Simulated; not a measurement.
# TiO: a O vacancy

Aim: put a O vacancy into a supercell of TiO (C2/m host), relax it, and see where its spin, its levels and any extra charge sit.

Program: an electronic-structure code. Level of theory: DFT PBE, scalar-relativistic, plane waves, PAW. These are calculated values, not measurements.

## (1) The system as given

It takes space group C2/m (No. 12, monoclinic). Conventional cell: a = 9.340 Å, b = 4.142 Å, c = 5.855 Å, α = 90.00°, β = 107.53°, γ = 90.00°. Ti (site symmetry 2/m) is surrounded by 4 O at 2.03 to 2.23 Å. Around Ti (site symmetry m) lie 5 O at 1.95 to 2.17 Å. Around Ti (site symmetry m) lie 5 O at 2.07 to 2.11 Å. Around O (site symmetry m) lie 5 Ti at 1.95 to 2.23 Å. O (site symmetry m) has 5 Ti at 2.03 to 2.17 Å in its first shell of neighbours. O (site symmetry 2/m) has 4 Ti at 2.04 to 2.07 Å in its first shell of neighbours.

Coordinates:

```
Ti O
1.0
    -1.76356    4.14200    5.58309
    -1.76356   -4.14200    5.58309
     7.57644    0.00000    5.58309
Ti O
20 20
Direct
  0.25000 0.25000 0.00000
  0.75000 0.75000 0.00000
  0.25000 0.75000 0.50000
  0.75000 0.25000 0.50000
  0.91400 0.91400 0.33600
  0.41400 0.41400 0.33600
  0.91400 0.41400 0.83600
  0.41400 0.91400 0.83600
  0.08600 0.08600 0.66400
  0.58600 0.58600 0.66400
  0.08600 0.58600 0.16400
  0.58600 0.08600 0.16400
  0.16330 0.16330 0.34000
  0.66330 0.66330 0.34000
  0.16330 0.66330 0.84000
  0.66330 0.16330 0.84000
  0.83670 0.83670 0.66000
  0.33670 0.33670 0.66000
  0.83670 0.33670 0.16000
  0.33670 0.83670 0.16000
  0.07150 0.07150 0.18100
  0.57150 0.57150 0.18100
  0.07150 0.57150 0.68100
  0.57150 0.07150 0.68100
  0.92850 0.92850 0.81900
  0.42850 0.42850 0.81900
  0.92850 0.42850 0.31900
  0.42850 0.92850 0.31900
  0.32700 0.32700 0.16500
  0.82700 0.82700 0.16500
  0.32700 0.82700 0.66500
  0.82700 0.32700 0.66500
  0.67300 0.67300 0.83500
  0.17300 0.17300 0.83500
  0.67300 0.17300 0.33500
  0.17300 0.67300 0.33500
  0.75000 0.75000 0.50000
  0.25000 0.25000 0.50000
  0.75000 0.25000 0.00000
  0.25000 0.75000 0.00000
```

The runs take a perfect supercell of 40 atoms; the defect goes to fractional position (0.071, 0.071, 0.181).

## (2) The perfect supercell

input.yaml

```yaml
crystal:
  lattice:
    - [-1.763556, 4.142, 5.58309]
    - [-1.763556, -4.142, 5.58309]
    - [7.576444, 0.0, 5.58309]
  atoms:
    - { symbol: Ti, position: [0.25, 0.25, 0.0] }
    - { symbol: Ti, position: [0.75, 0.75, 0.0] }
    - { symbol: Ti, position: [0.25, 0.75, 0.5] }
    - { symbol: Ti, position: [0.75, 0.25, 0.5] }
    - { symbol: Ti, position: [0.914, 0.914, 0.336] }
    - { symbol: Ti, position: [0.414, 0.414, 0.336] }
    - { symbol: Ti, position: [0.914, 0.414, 0.836] }
    - { symbol: Ti, position: [0.414, 0.914, 0.836] }
    - { symbol: Ti, position: [0.086, 0.086, 0.664] }
    - { symbol: Ti, position: [0.586, 0.586, 0.664] }
    - { symbol: Ti, position: [0.086, 0.586, 0.164] }
    - { symbol: Ti, position: [0.586, 0.086, 0.164] }
    - { symbol: Ti, position: [0.1633, 0.1633, 0.34] }
    - { symbol: Ti, position: [0.6633, 0.6633, 0.34] }
    - { symbol: Ti, position: [0.1633, 0.6633, 0.84] }
    - { symbol: Ti, position: [0.6633, 0.1633, 0.84] }
    - { symbol: Ti, position: [0.8367, 0.8367, 0.66] }
    - { symbol: Ti, position: [0.3367, 0.3367, 0.66] }
    - { symbol: Ti, position: [0.8367, 0.3367, 0.16] }
    - { symbol: Ti, position: [0.3367, 0.8367, 0.16] }
    - { symbol: O, position: [0.0715, 0.0715, 0.181] }
    - { symbol: O, position: [0.5715, 0.5715, 0.181] }
    - { symbol: O, position: [0.0715, 0.5715, 0.681] }
    - { symbol: O, position: [0.5715, 0.0715, 0.681] }
    - { symbol: O, position: [0.9285, 0.9285, 0.819] }
    - { symbol: O, position: [0.4285, 0.4285, 0.819] }
    - { symbol: O, position: [0.9285, 0.4285, 0.319] }
    - { symbol: O, position: [0.4285, 0.9285, 0.319] }
    - { symbol: O, position: [0.327, 0.327, 0.165] }
    - { symbol: O, position: [0.827, 0.827, 0.165] }
    - { symbol: O, position: [0.327, 0.827, 0.665] }
    - { symbol: O, position: [0.827, 0.327, 0.665] }
    - { symbol: O, position: [0.673, 0.673, 0.835] }
    - { symbol: O, position: [0.173, 0.173, 0.835] }
    - { symbol: O, position: [0.673, 0.173, 0.335] }
    - { symbol: O, position: [0.173, 0.673, 0.335] }
    - { symbol: O, position: [0.75, 0.75, 0.5] }
    - { symbol: O, position: [0.25, 0.25, 0.5] }
    - { symbol: O, position: [0.75, 0.25, 0.0] }
    - { symbol: O, position: [0.25, 0.75, 0.0] }
basis:
  ecutwfc: 420
  fft_grid_basis: typed
kpoints:
  mp_grid: { grid: [2, 2, 2] }
hamiltonian:
  xc: pbe
  pseudopotentials: { kind: paw }
scf:
  occupations: { method: gaussian, width: 0.05 }
output:
  forces: true
  stress: false
  eigenvalues: true
  bader: false
  write_density: true
  volumetric_format: npy
```

Run with:

```bash
$ dft run input.yaml --threads 4 --pin off --max-ram 10240MiB --backend cpu --events-out ev --progress --plain --runs-dir out
```

The log of the run, shortened:

```text
Warning: RAYON_NUM_THREADS=4 ignored (pool sized by the plan → 4); use --threads N
[...]
Pseudopotentials: kind: paw
Pseudopotential: Ti, paw, valence charge 12, recommended cutoff 420 eV (normal), Ti.paw
Pseudopotential: O, paw, valence charge 6, recommended cutoff 420 eV (normal), O.paw
Functional definition: PBE
[...]
Crystal: 40 atoms, lattice volume = 431.978 Å³
Basis set: ecut = 420 eV, 8403 PW (Γ), exchange–correlation on 96×96×128 points (8 copies of the dense FFT grid, shifted against one another)
Bands: 220, of which v1, the nominal top of the filled ones, is band 180 counted from 1 (179 counted from 0)
Symmetry: 16 space group operations
Space group: C2/m (ITA 12), of the structure as read, at distance tolerance 7.6e-5 Å
[...]
SCF converged after 8 iterations
Free energy (F): -61391.401872 eV
[...]
E sigma→0 (E₀):  -61391.388606 eV
Entropy (-TS):   -0.026533 eV (-0.663 meV/atom)
Fermi energy:    14.666011 eV
[...]
--- Forces (eV/Å), atoms counted from 1 ---
  atom   1  Ti    -0.00000000     0.00000000    -0.00000000
  atom   2  Ti    -0.00000000     0.00000000    -0.00000000
  atom   3  Ti    -0.00000000     0.00000000    -0.00000000
  atom   4  Ti     0.00000000     0.00000000     0.00000000
  atom   5  Ti     1.12064723     0.00000000    -0.28972182
  atom   6  Ti     1.12064723     0.00000000    -0.28972182
  atom   7  Ti     1.12064723     0.00000000    -0.28972182
  atom   8  Ti     1.12064723     0.00000000    -0.28972182
[...]
--- Band table (eV; the first three rows and the last of 6) ---
[...]
```

Wall time 22 s (4 threads of AMD EPYC 7R43 (Zen 3), shared host); peak memory 2.3 GiB.

## (3) Relaxing the defect cell

Atoms within 3.2 Å of the site are nudged at random by about 0.03 Å, and the nearest get small starting moments, so that symmetry and spin can break.

input.yaml

```yaml
crystal:
  lattice:
    - [-1.763556, 4.142, 5.58309]
    - [-1.763556, -4.142, 5.58309]
    - [7.576444, 0.0, 5.58309]
  atoms:
    - { symbol: Ti, position: [0.2508402064, 0.2530420698, 0.0018430946] }
    - { symbol: Ti, position: [0.75, 0.75, 0.0] }
    - { symbol: Ti, position: [0.25, 0.75, 0.5] }
    - { symbol: Ti, position: [0.75, 0.25, 0.5] }
    - { symbol: Ti, position: [0.9086617913, 0.9146075807, 0.3352093572], spin: 0.5 }
    - { symbol: Ti, position: [0.414, 0.414, 0.336] }
    - { symbol: Ti, position: [0.914, 0.414, 0.836] }
    - { symbol: Ti, position: [0.414, 0.914, 0.836] }
    - { symbol: Ti, position: [0.086, 0.086, 0.664] }
    - { symbol: Ti, position: [0.586, 0.586, 0.664] }
    - { symbol: Ti, position: [0.086, 0.586, 0.164] }
    - { symbol: Ti, position: [0.586, 0.086, 0.164] }
    - { symbol: Ti, position: [0.1568846646, 0.1625733502, 0.3399562747], spin: 0.5 }
    - { symbol: Ti, position: [0.6633, 0.6633, 0.34] }
    - { symbol: Ti, position: [0.1633, 0.6633, 0.84] }
    - { symbol: Ti, position: [0.6633, 0.1633, 0.84] }
    - { symbol: Ti, position: [0.8367, 0.8367, 0.66] }
    - { symbol: Ti, position: [0.3367, 0.3367, 0.66] }
    - { symbol: Ti, position: [0.835284152, 0.3437021197, 0.1580111471], spin: 0.5 }
    - { symbol: Ti, position: [0.3383766571, 0.8374061065, 0.1593568169], spin: 0.5 }
    - { symbol: O, position: [0.5715, 0.5715, 0.181] }
    - { symbol: O, position: [0.0715, 0.5715, 0.681] }
    - { symbol: O, position: [0.5715, 0.0715, 0.681] }
    - { symbol: O, position: [0.9285, 0.9285, 0.819] }
    - { symbol: O, position: [0.4285, 0.4285, 0.819] }
    - { symbol: O, position: [0.9366163483, 0.4263479151, 0.3148638577] }
    - { symbol: O, position: [0.4307047857, 0.9240887232, 0.3176750367] }
    - { symbol: O, position: [0.327362076, 0.3302885816, 0.1686094841] }
    - { symbol: O, position: [0.8274272864, 0.8284555919, 0.1669318475] }
    - { symbol: O, position: [0.327, 0.827, 0.665] }
    - { symbol: O, position: [0.827, 0.327, 0.665] }
    - { symbol: O, position: [0.673, 0.673, 0.835] }
    - { symbol: O, position: [0.1768861247, 0.1724314473, 0.8367159338] }
    - { symbol: O, position: [0.6697618142, 0.1740227681, 0.3304086332] }
    - { symbol: O, position: [0.1731208001, 0.6766701553, 0.3346965848] }
    - { symbol: O, position: [0.75, 0.75, 0.5] }
    - { symbol: O, position: [0.25, 0.25, 0.5] }
    - { symbol: O, position: [0.7492762798, 0.2448560503, 0.0032925899] }
    - { symbol: O, position: [0.2517606744, 0.7552178556, -0.0037238863] }
magnetization:
  spin_polarized: true
basis:
  ecutwfc: 420
  fft_grid_basis: typed
kpoints:
  mp_grid: { grid: [2, 2, 2] }
hamiltonian:
  xc: pbe
  pseudopotentials: { kind: paw }
scf:
  occupations: { method: gaussian, width: 0.05 }
output:
  forces: true
  stress: false
  eigenvalues: false
  bader: false
  write_density: false
  volumetric_format: npy
  populations: true
relax:
  adjacent_minimum: "off"
  max_steps: 30
  f_tol: 0.05
```

Run with:

```bash
$ dft run input.yaml --threads 4 --pin off --max-ram 10240MiB --backend cpu --events-out ev --progress --plain --runs-dir out
```

The log of the run:

```text
settings of this run that can trade accuracy for cost: output.eigenvalues: false. Do not mix this run's numbers with those of runs without the same settings; the input reference describes each key
Warning: RAYON_NUM_THREADS=4 ignored (pool sized by the plan → 4); use --threads N
Engine: dft, x86_64-unknown-linux-gnu
[... 4 set-up lines as earlier in the session ...]
  parameter kappa = 0.804
  parameter beta = 0.06672455060314922
  exchange = pbe_x(kappa = kappa, mu = beta*pi^2/3)
  correlation = pbe_c(beta = beta)
Crystal: 39 atoms, lattice volume = 431.978 Å³
Basis set: ecut = 420 eV, 8403 PW (Γ), exchange–correlation on 96×96×128 points (8 copies of the dense FFT grid, shifted against one another)
Bands: 217, of which v1, the nominal top of the filled ones, is band 177 counted from 1 (176 counted from 0)
Symmetry: 1 space group operations
Space group: P1 (ITA 1), of the structure as read, at distance tolerance 7.6e-5 Å
Magnetic group: BNS 1.1 (UNI 1), of the structure as read, at distance tolerance 7.6e-5 Å
k-points: 8
Non-local potential: Ti, projectors of the file, l = 0: 3, l = 1: 2, l = 2: 3, l = 3: 1
Non-local potential: O, projectors of the file, l = 0: 2, l = 1: 2, l = 2: 1
PAW form: soft (Blöchl's): semilocal exchange-correlation on the pseudo side does not see the compensation charge
PAW one-centre angular grid: Ti, 590 points (default); XC on 64 Gauss nodes
PAW one-centre angular grid: O, 110 points (default); XC on 64 Gauss nodes
Initial density: superposition of atomic densities (chi_scale 0.1, normalization cell, long waves kept (reshape's long-wave potential 0.39 eV rms))
Starting moments: Σ|m| = 2 μB on 4 of 39 sites
Initial wavefunctions: pseudopotential atomic-orbital guess
Functional: x = pbe(κ = 0.804, μ = 0.2195149727645171), c = pbe(β = 0.06672455060314922)
SCF iter   1: F=—  HF=-60848.390958 eV  |F-HF|=—  |Δ(HF+E_count)|=         —  Δρ=8.54e-2 (↑8.34e-2 ↓8.54e-2)  dr2=2.81e2  dr2_m=1.06e-1  M=0.958 μB ∫|m|=1.556 μB  β_m=0.30  ethr=3.10e-3  ⟨swp⟩=6.7  Hψ=13709  notcnv=0  defer=38
Mixer restart at iter 1: flushing history
preconditioner: auto → Kerker (q_TF=auto, 2.639 Å⁻¹)  [metal: Δε(μ)=0.013 eV  Ē_g=8.236 eV  σ=0.050 eV  W_gap=0.14  n_scr=130 (ndim 8)  ℏωp=24.9 eV  f_vac=0.000  D(μ)=12.65/eV (n_scr^D=90)]
spin=Collinear: Kerker preconditioning applied to the charge; magnetization (m = ρ↑ − ρ↓) channel mixes plain (no charge-response kernel on spin).
SCF iter   2: F=—  HF=-60830.846383 eV  |F-HF|=—  |Δ(HF+E_count)|=    1.75e1  Δρ=3.70e-2 (↑3.52e-2 ↓3.70e-2)  dr2=4.76e1  dr2_m=5.23e-2  M=1.080 μB ∫|m|=1.472 μB  β_m=0.29  ethr=3.10e-3  ⟨swp⟩=3.0  Hψ=6850  notcnv=0  defer=505
SCF iter   3: F=—  HF=-60827.995225 eV  |F-HF|=—  |Δ(HF+E_count)|=    2.85e0  Δρ=2.29e-2 (↑2.08e-2 ↓2.29e-2)  dr2=3.23e1  dr2_m=4.27e-2  M=0.772 μB ∫|m|=1.458 μB  β_m=0.50  ethr=3.10e-3  ⟨swp⟩=2.3  Hψ=6665  notcnv=0  defer=512
SCF iter   4: F=—  HF=-60825.916355 eV  |F-HF|=—  |Δ(HF+E_count)|=    2.08e0  Δρ=2.23e-2 (↑2.23e-2 ↓2.23e-2)  dr2=2.56e1  dr2_m=1.96e-2  M=0.677 μB ∫|m|=1.269 μB  β_m=0.47  ethr=3.10e-3  ⟨swp⟩=3.6  Hψ=6370  notcnv=0  defer=512
SCF iter   5: F=—  HF=-60821.761921 eV  |F-HF|=—  |Δ(HF+E_count)|=    4.15e0  Δρ=1.63e-2 (↑1.63e-2 ↓1.58e-2)  dr2=9.47e0  dr2_m=6.32e-3  M=0.327 μB ∫|m|=1.063 μB  β_m=0.44  ethr=3.10e-3  ⟨swp⟩=2.8  Hψ=5097  notcnv=0  defer=507
SCF iter   6: F=—  HF=-60820.887900 eV  |F-HF|=—  |Δ(HF+E_count)|=   8.74e-1  Δρ=8.76e-3 (↑8.76e-3 ↓8.30e-3)  dr2=2.64e0  dr2_m=2.98e-3  M=0.289 μB ∫|m|=0.928 μB  β_m=0.58  ethr=2.67e-3  ⟨swp⟩=2.6  Hψ=4148  notcnv=0  defer=475
SCF iter   7: F=—  HF=-60821.020608 eV  |F-HF|=—  |Δ(HF+E_count)|=         —  Δρ=5.38e-3 (↑5.28e-3 ↓5.38e-3)  dr2=9.25e-1  dr2_m=4.52e-3  M=0.141 μB ∫|m|=0.652 μB  β_m=0.58  ethr=7.45e-4  ⟨swp⟩=3.2  Hψ=6235  notcnv=0  defer=473
Mixer restart at iter 7: flushing history
[... 101 lines left out ...]
    - { symbol: Ti, position: [0.4166330422376391, 0.41702512049892737, 0.33858130692725313] }
    - { symbol: Ti, position: [0.9180842945340991, 0.41708051643058597, 0.8370567858438955] }
    - { symbol: Ti, position: [0.4167767643102052, 0.9182365323723134, 0.8371170013492197] }
    - { symbol: Ti, position: [0.08698427357918281, 0.08724913299878811, 0.6605961004732046] }
    - { symbol: Ti, position: [0.5830347450476938, 0.5833208634535151, 0.6628816673330784] }
    - { symbol: Ti, position: [0.08178212795064332, 0.5784228996958963, 0.16176645089493405] }
    - { symbol: Ti, position: [0.5784130745314192, 0.08210110532722648, 0.16176623698617953] }
    - { symbol: Ti, position: [0.16265001757748895, 0.16297156629548606, 0.334911636099524] }
    - { symbol: Ti, position: [0.6636459374851273, 0.6639374109568156, 0.3485914940175603] }
    - { symbol: Ti, position: [0.16324778017071884, 0.6661970059238967, 0.8512484927962054] }
    - { symbol: Ti, position: [0.6659190386921682, 0.16350427867537443, 0.851224113183096] }
    - { symbol: Ti, position: [0.8388690875449488, 0.839146564313664, 0.6492809358687961] }
    - { symbol: Ti, position: [0.3382125677423529, 0.33850754902267943, 0.6470368041219956] }
    - { symbol: Ti, position: [0.8380718671406822, 0.33678978253001185, 0.15120223481373257] }
    - { symbol: Ti, position: [0.3366516982291241, 0.838511142443876, 0.15117361305006868] }
    - { symbol: O, position: [0.5861254802060896, 0.5863664127563116, 0.17280387063824937] }
    - { symbol: O, position: [0.08742726218966745, 0.5875190907030989, 0.6722297830513186] }
    - { symbol: O, position: [0.5872082811924522, 0.0876595821554289, 0.672302343649333] }
    - { symbol: O, position: [0.9146438393967837, 0.9149305687369307, 0.8279311926734634] }
    - { symbol: O, position: [0.416360585192379, 0.41661959674356047, 0.8256135999082936] }
    - { symbol: O, position: [0.9125040560756624, 0.41568983877681653, 0.33202295354519307] }
    - { symbol: O, position: [0.4154013555254726, 0.912821110469925, 0.33194204896299606] }
    - { symbol: O, position: [0.3335538862359761, 0.33376659396372205, 0.16885458888443525] }
    - { symbol: O, position: [0.830860264400159, 0.8310504667780668, 0.1730074586113378] }
    - { symbol: O, position: [0.32988668554047224, 0.8309032859958965, 0.670769891815995] }
    - { symbol: O, position: [0.8306643428342876, 0.3301686787357959, 0.6708243087402115] }
    - { symbol: O, position: [0.6710408501007219, 0.671258895802638, 0.8282092237655265] }
    - { symbol: O, position: [0.1714991348694968, 0.17170744317529701, 0.829351076450193] }
    - { symbol: O, position: [0.6700095969727697, 0.16912208888363417, 0.3264247889234871] }
    - { symbol: O, position: [0.1687862452206439, 0.6703926949810937, 0.3262492123213029] }
    - { symbol: O, position: [0.7481758887905375, 0.7485693053451503, 0.5021682472238105] }
    - { symbol: O, position: [0.24962155067625028, 0.24989775323110616, 0.4963618201046548] }
    - { symbol: O, position: [0.7531362973280937, 0.24951806324372955, 0.001724374257441208] }
    - { symbol: O, position: [0.24916279291092897, 0.7534443376765803, 0.0018033313475424584] }
--- Löwdin populations: 39 sites ---
  site symbol       q [e]    m [muB]
     0     Ti     11.4800    -0.0000
     1     Ti     11.3864    -0.0000
     2     Ti     11.3781    -0.0000
     3     Ti     11.3780    -0.0000
     4     Ti     11.2714    -0.0000
     5     Ti     11.1784     0.0000
     6     Ti     11.1913    -0.0000
     7     Ti     11.1912    -0.0000
     8     Ti     11.1722    -0.0000
     9     Ti     11.1707     0.0000
    10     Ti     11.2044     0.0000
    11     Ti     11.2043     0.0000
    12     Ti     11.3445    -0.0000
    13     Ti     11.2067     0.0000
    14     Ti     11.1981     0.0000
    15     Ti     11.1980     0.0000
    16     Ti     11.2113    -0.0000
    17     Ti     11.2121     0.0000
    18     Ti     11.3117    -0.0000
    19     Ti     11.3116    -0.0000
    20      O      6.6881    -0.0000
    21      O      6.6896     0.0000
    22      O      6.6898     0.0000
    23      O      6.6901    -0.0000
    24      O      6.6931    -0.0000
    25      O      6.6726     0.0000
    26      O      6.6727     0.0000
    27      O      6.6700    -0.0000
    28      O      6.6876    -0.0000
    29      O      6.6873    -0.0000
    30      O      6.6873    -0.0000
    31      O      6.6926     0.0000
    32      O      6.6818     0.0000
    33      O      6.6904    -0.0000
    34      O      6.6905    -0.0000
    35      O      6.6519     0.0000
    36      O      6.6742     0.0000
    37      O      6.6563     0.0000
    38      O      6.6565     0.0000
  spilling = 0.005304 (of n_electrons = 354.000000)
settings of this run that can trade accuracy for cost: output.eigenvalues: false. Do not mix this run's numbers with those of runs without the same settings; the input reference describes each key
```

Wall time 8.7 min (4 threads of AMD EPYC 7R43 (Zen 3), shared host); peak memory 2.8 GiB.

| step | energy from step 1 (eV) | largest force component (eV/Å) |
| --- | --- | --- |
| 1 | 0.000 | 2.427 |
| 2 | -1.095 | 1.545 |
| 3 | -1.805 | 0.301 |
| 4 | -1.777 | 0.429 |
| 5 | -1.871 | 0.087 |
| 6 | -1.876 | 0.038 |

[end of part 1 of 4]
